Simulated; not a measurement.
# HCl: two normal modes frozen in, part 2 of 4

A grid of calculations on HCl (Fm-3m, No. 225; 2 atoms in the cell), to see where the energy is lowest and how it rises around there.

DFT PBEsol, scalar-relativistic, plane waves, PAW. The steps go on from the part before.

## (3) Coarse relaxation

File input.yaml:

```yaml
crystal:
  lattice:
    - [0.0, 2.7375, 2.7375]
    - [2.7375, 0.0, 2.7375]
    - [2.7375, 2.7375, 0.0]
  atoms:
    - { symbol: H, position: [0.0, 0.0, 0.0] }
    - { symbol: Cl, position: [0.5, 0.5, 0.5] }
basis:
  ecutwfc: 520.0
kpoints:
  mp_grid: { grid: [6, 6, 6] }
hamiltonian:
  xc: pbesol
scf:
  occupations: { method: gaussian, width: 0.1 }
output:
  forces: true
  stress: true
  eigenvalues: true
relax:
  adjacent_minimum: "off"
  f_tol: 0.05
  max_steps: 80
  cell: { stress_tol: 0.5 }
```

On the command line:

```
dft run input.yaml --threads 1 --pin off --max-ram 2048MiB --backend cpu --events-out ev --progress --plain --runs-dir out
```

Standard output:

```text
Warning: RAYON_NUM_THREADS=1 ignored (pool sized by the plan → 1); use --threads N
Engine: dft, aarch64-unknown-linux-gnu
Pseudopotentials: kind: paw
Pseudopotential: H, paw, valence charge 1, recommended cutoff 420 eV (normal), H.paw
Pseudopotential: Cl, paw, valence charge 7, recommended cutoff 420 eV (normal), Cl.paw
Functional definition: PBEsol
  exchange = pbesol_x
  correlation = pbesol_c
Crystal: 2 atoms, lattice volume = 41.029 Å³
Basis set: ecut = 520 eV, 1067 PW (Γ), exchange–correlation on 60×60×60 points (8 copies of the dense FFT grid, shifted against one another)
Bands: 8, of which v1, the nominal top of the filled ones, is band 4 counted from 1 (3 counted from 0)
Symmetry: 48 space group operations
Space group: Fm-3m (ITA 225), of the structure as read, at distance tolerance 3.4e-5 Å
k-points: 16 of 216
Non-local potential: H, projectors of the file, l = 0: 2, l = 1: 1
Non-local potential: Cl, projectors of the file, l = 0: 2, l = 1: 2, l = 2: 2
PAW form: soft (Blöchl's): semilocal exchange-correlation on the pseudo side does not see the compensation charge
PAW frozen core: Cl, regenerated for the run's functional, and the local potential with it (the file was generated under x = pbe(κ = 0.804, μ = 0.2195149727645171), c = pbe(β = 0.06672455060314922))
PAW one-centre angular grid: H, 110 points (default); XC on 64 Gauss nodes
PAW one-centre angular grid: Cl, 110 points (default); XC on 64 Gauss nodes
Initial density: superposition of atomic densities (neutral atoms: chi_scale 0, normalization atom), corrected by the library's trained network
Initial wavefunctions: pseudopotential atomic-orbital guess
Functional: x = pbesol(κ = 0.804, μ = 0.12345679012345678), c = pbesol(β = 0.046)
SCF iter   1: F=—  HF=-1074.181034 eV  |F-HF|=—  |Δ(HF+E_count)|=         —  Δρ=6.46e-3  dr2=2.13e-2  ethr=1.77e-3  ⟨swp⟩=6.6  Hψ=959  notcnv=0
preconditioner: auto → none  [insulator: Δε(μ)=0.903 eV  Ē_g=12.598 eV  σ=0.100 eV  W_gap=0.60  n_scr=8 (ndim 8)  ℏωp=16.4 eV  f_vac=0.000  D(μ)=0.80/eV (n_scr^D=0)  ε∞_Penn≈2.7]
SCF iter   2: F=—  HF=-1074.180420 eV  |F-HF|=—  |Δ(HF+E_count)|=   6.14e-4  Δρ=3.00e-3  dr2=3.33e-3  ethr=2.66e-4  ⟨swp⟩=1.0  Hψ=256  notcnv=0
SCF iter   3: F=—  HF=-1074.181064 eV  |F-HF|=—  |Δ(HF+E_count)|=   6.44e-4  Δρ=1.31e-3  dr2=9.82e-4  ethr=4.16e-5  ⟨swp⟩=1.8  Hψ=163  notcnv=0
SCF iter   4: F=—  HF=-1074.180966 eV  |F-HF|=—  |Δ(HF+E_count)|=   9.80e-5  Δρ=6.99e-4  dr2=2.58e-4  ethr=1.23e-5  ⟨swp⟩=1.0  Hψ=128  notcnv=0
SCF iter   5: F=—  HF=-1074.180959 eV  |F-HF|=—  |Δ(HF+E_count)|=   7.30e-6  Δρ=1.24e-4  dr2=1.08e-5  ethr=3.23e-6  ⟨swp⟩=2.0  Hψ=178  notcnv=0
SCF iter   6: F=—  HF=-1074.180963 eV  |F-HF|=—  |Δ(HF+E_count)|=   3.94e-6  Δρ=2.78e-5  dr2=5.80e-7  ethr=1.35e-7  ⟨swp⟩=1.1  Hψ=131  notcnv=0
SCF iter   7: F=-1074.180963 eV  HF=-1074.180963 eV  |F-HF|=3.58e-8  |Δ(HF+E_count)|=   8.24e-8  Δρ=8.00e-6  dr2=4.66e-8  ethr=1.25e-9  ⟨swp⟩=4.8  Hψ=555  notcnv=0
SCF 1 converged in 7 iterations: F = -1074.180963 eV  dr2 = 4.66e-8
relax step   1: F+E_penalty+E_count = -1074.18096275 eV  Δ(F+E_penalty+E_count) = +0.000e0 eV  max|allowed force component| = 1.805e-29 eV/Å  Δτ_max = 0.0000 Å  P = -10.318 GPa  Ω = 41.029 Å³  (7 SCF iters, dr2 threshold 1.00e-7 eV, accepted)
Crystal: 2 atoms, lattice volume = 35.316 Å³
Basis set: ecut = 520 eV, 941 PW (Γ), exchange–correlation on 60×60×60 points (8 copies of the dense FFT grid, shifted against one another)
Initial density: handed on by an earlier stage of this run
Initial wavefunctions: those handed on with the density
iter 1 solved again at ethr=4.15e-5 eV; its pass at ethr=3.10e-3 eV (dr2=3.32e-3 eV) is discarded
SCF iter   1: F=—  HF=-1074.566580 eV  |F-HF|=—  |Δ(HF+E_count)|=         —  Δρ=3.11e-3  dr2=4.49e-3  ethr=4.15e-5  ⟨swp⟩=1.0  Hψ=1197  notcnv=0
eigensolver tolerance schedule calibrated: the retry pair's looser diagonalisation under-reported the residual by θ = 0.26 (0.14/decade); ethr = c·dr2/N_el runs at the constant in force after the calibration composes with the one it found (an armed cap, an earlier calibration), c = 5.2e-2
preconditioner: auto → none  [metal: Δε(μ)=0.072 eV  Ē_g=13.138 eV  σ=0.100 eV  W_gap=0.39  n_scr=8 (ndim 8)  ℏωp=17.7 eV  f_vac=0.000  D(μ)=0.75/eV (n_scr^D=0)]
SCF iter   2: F=—  HF=-1074.566056 eV  |F-HF|=—  |Δ(HF+E_count)|=   5.24e-4  Δρ=1.66e-3  dr2=1.13e-3  ethr=2.92e-5  ⟨swp⟩=1.0  Hψ=128  notcnv=0
SCF iter   3: F=—  HF=-1074.565952 eV  |F-HF|=—  |Δ(HF+E_count)|=   1.04e-4  Δρ=2.15e-4  dr2=1.03e-5  ethr=7.32e-6  ⟨swp⟩=1.2  Hψ=135  notcnv=0
SCF iter   4: F=—  HF=-1074.565961 eV  |F-HF|=—  |Δ(HF+E_count)|=   9.39e-6  Δρ=1.92e-5  dr2=1.23e-7  ethr=6.71e-8  ⟨swp⟩=2.2  Hψ=185  notcnv=0
iter 5 did not close the SCF: its close was put off for the readings that it lacked (scf_convergence_deferred on its scf_iter line)
SCF iter   5: F=-1074.565961 eV  HF=-1074.565961 eV  |F-HF|=1.71e-11  |Δ(HF+E_count)|=   1.66e-8  Δρ=2.29e-6  dr2=1.31e-9  ethr=7.97e-10  ⟨swp⟩=2.1  Hψ=188  notcnv=0
SCF iter   6: F=-1074.565961 eV  HF=-1074.565961 eV  |F-HF|=1.77e-11  |Δ(HF+E_count)|=  4.50e-10  Δρ=3.04e-7  dr2=1.68e-11  ethr=8.52e-12  ⟨swp⟩=1.0  Hψ=396  notcnv=0
SCF 2 converged in 6 iterations: F = -1074.565961 eV  dr2 = 1.68e-11
relax step   2: F+E_penalty+E_count = -1074.56596091 eV  Δ(F+E_penalty+E_count) = -3.850e-1 eV  max|allowed force component| = 7.954e-30 eV/Å  Δτ_max = 0.0000 Å  P = -11.141 GPa  Ω = 35.316 Å³  energy of the carried Pulay correction = +1.638e-4 eV  (6 SCF iters, dr2 threshold 2.00e-7 eV, accepted)
Crystal: 2 atoms, lattice volume = 30.160 Å³
Basis set: ecut = 520 eV, 869 PW (Γ), exchange–correlation on 60×60×60 points (8 copies of the dense FFT grid, shifted against one another)
iter 1 solved again at ethr=3.93e-5 eV; its pass at ethr=3.10e-3 eV (dr2=3.15e-3 eV) is discarded
SCF iter   1: F=—  HF=-1074.922489 eV  |F-HF|=—  |Δ(HF+E_count)|=         —  Δρ=3.20e-3  dr2=4.04e-3  ethr=3.93e-5  ⟨swp⟩=1.0  Hψ=1197  notcnv=0
eigensolver tolerance schedule calibrated: the retry pair's looser diagonalisation under-reported the residual by θ = 0.22 (0.12/decade); ethr = c·dr2/N_el runs at the constant in force after the calibration composes with the one it found (an armed cap, an earlier calibration), c = 7.3e-2
preconditioner: auto → none  [insulator: Δε(μ)=0.233 eV  Ē_g=13.763 eV  σ=0.100 eV  W_gap=0.60  n_scr=0 (ndim 8)  ℏωp=19.1 eV  f_vac=0.000  D(μ)=0.61/eV (n_scr^D=0)  ε∞_Penn≈2.9]
SCF iter   2: F=—  HF=-1074.921806 eV  |F-HF|=—  |Δ(HF+E_count)|=   6.83e-4  Δρ=1.53e-3  dr2=7.94e-4  ethr=3.68e-5  ⟨swp⟩=1.0  Hψ=128  notcnv=0
SCF iter   3: F=—  HF=-1074.921730 eV  |F-HF|=—  |Δ(HF+E_count)|=   7.55e-5  Δρ=2.73e-4  dr2=1.59e-5  ethr=7.23e-6  ⟨swp⟩=1.8  Hψ=161  notcnv=0
SCF iter   4: F=—  HF=-1074.921739 eV  |F-HF|=—  |Δ(HF+E_count)|=   8.48e-6  Δρ=2.51e-5  dr2=6.07e-8  ethr=1.44e-7  ⟨swp⟩=2.6  Hψ=189  notcnv=0
iter 5 did not close the SCF: its close was put off for the readings that it lacked (scf_convergence_deferred on its scf_iter line)
SCF iter   5: F=-1074.921739 eV  HF=-1074.921739 eV  |F-HF|=6.95e-10  |Δ(HF+E_count)|=   1.56e-7  Δρ=2.24e-6  dr2=6.56e-10  ethr=5.53e-10  ⟨swp⟩=2.4  Hψ=187  notcnv=0
SCF iter   6: F=-1074.921739 eV  HF=-1074.921739 eV  |F-HF|=4.55e-13  |Δ(HF+E_count)|=  9.18e-10  Δρ=6.70e-8  dr2=1.33e-12  ethr=5.97e-12  ⟨swp⟩=1.0  Hψ=389  notcnv=0
SCF 3 converged in 6 iterations: F = -1074.921739 eV  dr2 = 1.33e-12
relax step   3: F+E_penalty+E_count = -1074.92173873 eV  Δ(F+E_penalty+E_count) = -3.558e-1 eV  max|allowed force component| = 2.033e-29 eV/Å  Δτ_max = 0.0000 Å  P = -10.622 GPa  Ω = 30.160 Å³  energy of the carried Pulay correction = +3.344e-4 eV  (6 SCF iters, dr2 threshold 2.00e-7 eV, accepted)
Crystal: 2 atoms, lattice volume = 25.532 Å³
Basis set: ecut = 520 eV, 701 PW (Γ), exchange–correlation on 60×60×60 points (8 copies of the dense FFT grid, shifted against one another)
iter 1 solved again at ethr=3.67e-5 eV; its pass at ethr=3.10e-3 eV (dr2=2.93e-3 eV) is discarded
SCF iter   1: F=—  HF=-1075.189773 eV  |F-HF|=—  |Δ(HF+E_count)|=         —  Δρ=3.31e-3  dr2=3.44e-3  ethr=3.67e-5  ⟨swp⟩=1.0  Hψ=1194  notcnv=0
preconditioner: auto → none  [metal: Δε(μ)=0.116 eV  Ē_g=14.478 eV  σ=0.100 eV  W_gap=0.47  n_scr=0 (ndim 8)  ℏωp=20.8 eV  f_vac=0.000  D(μ)=0.54/eV (n_scr^D=0)]
SCF iter   2: F=—  HF=-1075.189039 eV  |F-HF|=—  |Δ(HF+E_count)|=   7.34e-4  Δρ=1.31e-3  dr2=4.70e-4  ethr=3.67e-5  ⟨swp⟩=2.0  Hψ=171  notcnv=0
SCF iter   3: F=—  HF=-1075.189022 eV  |F-HF|=—  |Δ(HF+E_count)|=   1.66e-5  Δρ=2.87e-4  dr2=1.35e-5  ethr=5.87e-6  ⟨swp⟩=2.0  Hψ=192  notcnv=0
SCF iter   4: F=—  HF=-1075.189030 eV  |F-HF|=—  |Δ(HF+E_count)|=   7.52e-6  Δρ=2.24e-5  dr2=8.65e-8  ethr=1.69e-7  ⟨swp⟩=2.0  Hψ=170  notcnv=0
iter 5 did not close the SCF: its close was put off for the readings that it lacked (scf_convergence_deferred on its scf_iter line)
SCF iter   5: F=-1075.189030 eV  HF=-1075.189030 eV  |F-HF|=3.96e-11  |Δ(HF+E_count)|=   1.64e-8  Δρ=2.08e-6  dr2=6.07e-10  ethr=1.08e-9  ⟨swp⟩=2.0  Hψ=187  notcnv=0
SCF iter   6: F=-1075.189030 eV  HF=-1075.189030 eV  |F-HF|=6.82e-13  |Δ(HF+E_count)|=  1.06e-10  Δρ=5.38e-8  dr2=2.48e-13  ethr=7.58e-12  ⟨swp⟩=1.0  Hψ=377  notcnv=0
SCF 4 converged in 6 iterations: F = -1075.189030 eV  dr2 = 2.48e-13
relax step   4: F+E_penalty+E_count = -1075.18902987 eV  Δ(F+E_penalty+E_count) = -2.673e-1 eV  max|allowed force component| = 2.531e-30 eV/Å  Δτ_max = 0.0000 Å  P = -7.113 GPa  Ω = 25.532 Å³  energy of the carried Pulay correction = +5.100e-4 eV  (6 SCF iters, dr2 threshold 2.00e-7 eV, accepted)
Crystal: 2 atoms, lattice volume = 21.403 Å³
Basis set: ecut = 520 eV, 561 PW (Γ), exchange–correlation on 60×60×60 points (8 copies of the dense FFT grid, shifted against one another)
iter 1 solved again at ethr=6.31e-5 eV; its pass at ethr=3.10e-3 eV (dr2=5.04e-3 eV) is discarded
SCF iter   1: F=—  HF=-1075.270622 eV  |F-HF|=—  |Δ(HF+E_count)|=         —  Δρ=4.80e-3  dr2=5.54e-3  ethr=6.31e-5  ⟨swp⟩=1.0  Hψ=1191  notcnv=0
preconditioner: auto → none  [insulator: Δε(μ)=0.160 eV  Ē_g=15.345 eV  σ=0.100 eV  W_gap=0.65  n_scr=0 (ndim 8)  ℏωp=22.7 eV  f_vac=0.000  D(μ)=0.42/eV (n_scr^D=0)  ε∞_Penn≈3.2]
SCF iter   2: F=—  HF=-1075.269206 eV  |F-HF|=—  |Δ(HF+E_count)|=   1.42e-3  Δρ=1.71e-3  dr2=6.35e-4  ethr=6.31e-5  ⟨swp⟩=2.0  Hψ=191  notcnv=0
SCF iter   3: F=—  HF=-1075.269161 eV  |F-HF|=—  |Δ(HF+E_count)|=   4.52e-5  Δρ=3.18e-4  dr2=1.26e-5  ethr=7.94e-6  ⟨swp⟩=2.1  Hψ=191  notcnv=0
SCF iter   4: F=—  HF=-1075.269169 eV  |F-HF|=—  |Δ(HF+E_count)|=   8.15e-6  Δρ=2.57e-5  dr2=1.07e-7  ethr=1.58e-7  ⟨swp⟩=2.1  Hψ=173  notcnv=0
iter 5 did not close the SCF: its close was put off for the readings that it lacked (scf_convergence_deferred on its scf_iter line)
SCF iter   5: F=-1075.269169 eV  HF=-1075.269169 eV  |F-HF|=1.82e-11  |Δ(HF+E_count)|=   4.14e-9  Δρ=2.15e-6  dr2=5.81e-10  ethr=1.34e-9  ⟨swp⟩=1.9  Hψ=171  notcnv=0
SCF iter   6: F=-1075.269169 eV  HF=-1075.269169 eV  |F-HF|=4.55e-13  |Δ(HF+E_count)|=  1.82e-10  Δρ=1.17e-7  dr2=1.39e-12  ethr=7.26e-12  ⟨swp⟩=1.1  Hψ=379  notcnv=0
SCF 5 converged in 6 iterations: F = -1075.269169 eV  dr2 = 1.39e-12
relax step   5: F+E_penalty+E_count = -1075.26916901 eV  Δ(F+E_penalty+E_count) = -8.014e-2 eV  max|allowed force component| = 6.130e-30 eV/Å  Δτ_max = 0.0000 Å  P = +2.492 GPa  Ω = 21.403 Å³  energy of the carried Pulay correction = +6.881e-4 eV  (6 SCF iters, dr2 threshold 2.00e-7 eV, accepted)
Crystal: 2 atoms, lattice volume = 22.121 Å³
Basis set: ecut = 520 eV, 609 PW (Γ), exchange–correlation on 60×60×60 points (8 copies of the dense FFT grid, shifted against one another)
iter 1 solved again at ethr=4.01e-6 eV; its pass at ethr=3.10e-3 eV (dr2=3.21e-4 eV) is discarded
SCF iter   1: F=—  HF=-1075.274780 eV  |F-HF|=—  |Δ(HF+E_count)|=         —  Δρ=1.06e-3  dr2=2.90e-4  ethr=4.01e-6  ⟨swp⟩=1.4  Hψ=1094  notcnv=0
preconditioner: auto → none  [insulator: Δε(μ)=0.152 eV  Ē_g=15.146 eV  σ=0.100 eV  W_gap=0.61  n_scr=0 (ndim 8)  ℏωp=22.3 eV  f_vac=0.000  D(μ)=0.44/eV (n_scr^D=0)  ε∞_Penn≈3.2]
SCF iter   2: F=—  HF=-1075.274710 eV  |F-HF|=—  |Δ(HF+E_count)|=   7.02e-5  Δρ=3.81e-4  dr2=3.36e-5  ethr=3.62e-6  ⟨swp⟩=2.0  Hψ=187  notcnv=0
SCF iter   3: F=—  HF=-1075.274708 eV  |F-HF|=—  |Δ(HF+E_count)|=   1.58e-6  Δρ=7.02e-5  dr2=6.76e-7  ethr=4.20e-7  ⟨swp⟩=2.0  Hψ=190  notcnv=0
iter 4 did not close the SCF: its close was put off for the readings that it lacked (scf_convergence_deferred on its scf_iter line)
SCF iter   4: F=-1075.274709 eV  HF=-1075.274709 eV  |F-HF|=6.92e-10  |Δ(HF+E_count)|=   5.13e-7  Δρ=5.42e-6  dr2=4.89e-9  ethr=8.45e-9  ⟨swp⟩=2.0  Hψ=173  notcnv=0
iter 5 did not close the SCF: its close was put off for the readings that it lacked (scf_convergence_deferred on its scf_iter line)
SCF iter   5: F=-1075.274709 eV  HF=-1075.274709 eV  |F-HF|=1.11e-11  |Δ(HF+E_count)|=  7.68e-10  Δρ=5.63e-7  dr2=4.93e-11  ethr=6.11e-11  ⟨swp⟩=2.1  Hψ=177  notcnv=0
SCF iter   6: F=-1075.274709 eV  HF=-1075.274709 eV  |F-HF|=4.55e-13  |Δ(HF+E_count)|=  6.14e-12  Δρ=3.18e-8  dr2=1.05e-13  ethr=1.00e-12  ⟨swp⟩=1.0  Hψ=346  notcnv=0
SCF 6 converged in 6 iterations: F = -1075.274709 eV  dr2 = 1.05e-13
relax step   6: F+E_penalty+E_count = -1075.27470886 eV  Δ(F+E_penalty+E_count) = -5.540e-3 eV  max|allowed force component| = 2.539e-30 eV/Å  Δτ_max = 0.0000 Å  P = +0.065 GPa  Ω = 22.121 Å³  energy of the carried Pulay correction = +6.555e-4 eV  (6 SCF iters, dr2 threshold 2.00e-7 eV, accepted)
Basis set: ecut = 520 eV, 609 PW (Γ), exchange–correlation on 48×48×48 points (8 copies of the dense FFT grid, shifted against one another)
Initial wavefunctions: pseudopotential atomic-orbital guess (no wavefunctions were taken with the density)
iter 1 solved again at ethr=1.17e-6 eV; its pass at ethr=3.10e-3 eV (dr2=9.33e-5 eV) is discarded
SCF iter   1: F=—  HF=-1075.274365 eV  |F-HF|=—  |Δ(HF+E_count)|=         —  Δρ=1.19e-4  dr2=2.24e-7  ethr=1.17e-6  ⟨swp⟩=2.3  Hψ=1328  notcnv=0
eigensolver tolerance schedule: the retry pair's looser diagonalisation over-reported the residual by 415.55 of it (diagonalisation noise at 0.19 of the residual, at the tolerance the schedule requests for it); recorded, not acted on — ethr = c·dr2/N_el stays at c = 1.0e-1
preconditioner: auto → none  [insulator: Δε(μ)=0.152 eV  Ē_g=15.152 eV  σ=0.100 eV  W_gap=0.61  n_scr=0 (ndim 8)  ℏωp=22.3 eV  f_vac=0.000  D(μ)=0.44/eV (n_scr^D=0)  ε∞_Penn≈3.2]
SCF iter   2: F=—  HF=-1075.274367 eV  |F-HF|=—  |Δ(HF+E_count)|=   2.79e-6  Δρ=6.06e-5  dr2=5.69e-8  ethr=2.80e-9  ⟨swp⟩=2.1  Hψ=190  notcnv=0
iter 3 did not close the SCF: its close was put off for the readings that it lacked (scf_convergence_deferred on its scf_iter line)
SCF iter   3: F=-1075.274368 eV  HF=-1075.274368 eV  |F-HF|=1.17e-10  |Δ(HF+E_count)|=   6.02e-7  Δρ=1.96e-6  dr2=5.45e-10  ethr=7.11e-10  ⟨swp⟩=2.0  Hψ=193  notcnv=0
iter 4 did not close the SCF: its close was put off for the readings that it lacked (scf_convergence_deferred on its scf_iter line)
SCF iter   4: F=-1075.274368 eV  HF=-1075.274368 eV  |F-HF|=1.23e-11  |Δ(HF+E_count)|=  3.55e-11  Δρ=5.75e-7  dr2=2.73e-11  ethr=6.81e-12  ⟨swp⟩=2.1  Hψ=191  notcnv=0
iter 5 did not close the SCF: its close was put off for the readings that it lacked (scf_convergence_deferred on its scf_iter line)
SCF iter   5: F=-1075.274368 eV  HF=-1075.274368 eV  |F-HF|=5.23e-12  |Δ(HF+E_count)|=  1.82e-11  Δρ=2.02e-7  dr2=7.63e-12  ethr=1.00e-12  ⟨swp⟩=2.0  Hψ=190  notcnv=0
SCF iter   6: F=-1075.274368 eV  HF=-1075.274368 eV  |F-HF|=6.82e-13  |Δ(HF+E_count)|=  1.59e-12  Δρ=4.32e-8  dr2=3.62e-13  ethr=1.00e-12  ⟨swp⟩=1.7  Hψ=342  notcnv=0
SCF 7 converged in 6 iterations: F = -1075.274368 eV  dr2 = 3.62e-13
relax step   7: F+E_penalty+E_count = -1075.27436800 eV  Δ(F+E_penalty+E_count) = +3.409e-4 eV  max|allowed force component| = 2.763e-30 eV/Å  Δτ_max = 0.0000 Å  P = +0.066 GPa  Ω = 22.121 Å³  stress off target by 6.62e-2 GPa  SCF on the basis re-selected at this cell (its energy is not comparable with the rows above)  (6 SCF iters)
basis re-selected at this cell: Δ(F+E_penalty+E_count) = +3.409e-4 eV, ΔP = +0.001 GPa vs the last step (what re-selecting the basis moved, of the pressure what is left beyond the Pulay correction that the steps carried, after the strain that the cell walked since its last selection, with what the two solves' SCF thresholds leave and, on support functions, any second-order correction that the steps lacked; it is no measure of the basis error at this ecutwfc). The dense FFT grid was sized anew with the basis: this SCF ran on 24×24×24 points, the steps before it on 30×30×30, so part of this shift can come from that change (see relax.cell in the input reference). This SCF's stress stands 6.62e-2 GPa from its target on what of the cell is left free (relax.cell.stress_tol is 5.00e-1 GPa) and its largest allowed force component is 2.76e-30 eV/Å (relax.f_tol is 5.00e-2 eV/Å): within both
SCF converged after 6 iterations
Free energy (F): -1075.274368 eV
Harris-Foulkes:  -1075.274368 eV  (|F-HF|=6.82e-13)
Internal energy: -1075.272158 eV  (E = F + TS)
E sigma→0 (E₀):  -1075.273263 eV
Entropy (-TS):   -0.002210 eV (-1.105 meV/atom)
Fermi energy:    4.756333 eV
--- Per-component energies (eV) ---
  E_band       = -7.578506
  E_kinetic    = 170.241354
  E_local      = -171.516797  (includes V_loc(G=0)·N_el)
  E_nonlocal   = 30.074526
  E_hartree    = 45.923445
  E_xc         = -113.327097
  E_vxc        = -131.017478  (∫ρ·V_xc dr)
  E_paw        = -641.703142  (= ΣΔE_a)
  E_vpaw       = 2.793123  (= ΣTr[D̂ρ^β])
  E_aug_tail   = -0.000130  (compensation charges beyond the density's cutoff)
  E_ewald      = -395.042749
  E_core_change = 0.078432  (= ΣΔE_core)
  E_smearing   = -0.002210  (= −TS)
  E_closure    = 0.000000  (closes the sum)
  Σ components = -1075.274368   (vs F -1075.274368, Δ=0.00e0)
--- Forces (eV/Å), atoms counted from 1 ---
  atom   1  H     -0.00000000     0.00000000     0.00000000
  atom   2  Cl     0.00000000    -0.00000000    -0.00000000
  max |Σ_I F_I| component: 5.52e-30 eV/Å
--- Stress (GPa, compression-positive) ---
        0.066166      -0.000000       0.000000
       -0.000000       0.066166      -0.000000
       -0.000000      -0.000000       0.066166
  P = ⅓ Tr σ = 0.0662 GPa (0.662 kbar)
--- Band table (eV; the first three rows and the last of 16) ---
  k-point 0: bands = ["-11.4444", "4.7843", "4.7843", "4.7843", "5.6254", "16.9902", "16.9902", "16.9902"]
  k-point 1: bands = ["-11.0592", "2.0683", "4.6327", "4.6327", "7.5461", "15.7213", "17.2594", "17.2594"]
  k-point 2: bands = ["-10.0981", "-0.8759", "4.3638", "4.3638", "8.7327", "13.6303", "16.0688", "16.0688"]
  k-point 15: bands = ["-8.8509", "0.3517", "0.7475", "1.8071", "6.3372", "14.5144", "18.4783", "18.8231"]
--- Relaxed structure (6 steps of the walk, 6 accepted, 1 SCFs on fresh bases) ---
  F+E_penalty+E_count = -1075.27436800 eV   max|allowed force component| = 2.763e-30 eV/Å   (the final SCF, on the basis selected at the relaxed cell)
  cell:  # Å, volume = 22.1211 Å³
    - [1.3757505528841762e-33, 2.228052640484008, 2.228052640484008]
    - [2.228052640484008, -1.0572898008282022e-33, 2.228052640484008]
    - [2.228052640484008, 2.228052640484008, 3.120915370148549e-33]
  atoms:
    - { symbol: H, position: [1.348444101090669e-34, -8.794200659279783e-35, -3.517680263707385e-35] }
    - { symbol: Cl, position: [0.5, 0.5, 0.5] }
```

Run time: 3.6 s. Hardware: 1 thread of Arm Neoverse V2, shared host; peak memory 0.28 GiB.

The steps of the relaxation:

| step | E - E(step 1) (eV/cell) | largest force component (eV/Å) | pressure (GPa) | volume (Å³) |
| --- | --- | --- | --- | --- |
| 1 | 0.0000 | 0.0000 | -10.32 | 41.03 |
| 2 | -0.3850 | 0.0000 | -11.14 | 35.32 |
| 3 | -0.7408 | 0.0000 | -10.62 | 30.16 |
| 4 | -1.0081 | 0.0000 | -7.11 | 25.53 |
| 5 | -1.0882 | 0.0000 | 2.49 | 21.40 |
| 6 | -1.0937 | 0.0000 | 0.07 | 22.12 |
| 7 | -1.0934 | 0.0000 | 0.07 | 22.12 |

Step 1 is the start. Step 7 repeats the geometry before it on a plane-wave basis chosen anew for that cell, so its energy need not be comparable with the rows above.

Lengths and angles in the start's conventional setting:

|  | before | after | change |
| --- | --- | --- | --- |
| a (Å) | 5.475 | 4.456 | -18.6 % |
| b (Å) | 5.475 | 4.456 | -18.6 % |
| c (Å) | 5.475 | 4.456 | -18.6 % |
| volume (Å³/atom) | 20.51 | 11.06 | -46.1 % |
| shortest distance (Å) | 2.737 | 2.228 | -18.6 % |
| space group (0.01 Å) | Fm-3m | Fm-3m | same |

The run keeps the 48 symmetry operations of the start, so it could not have lowered the symmetry.

(Part 2 of 4 ends here.)
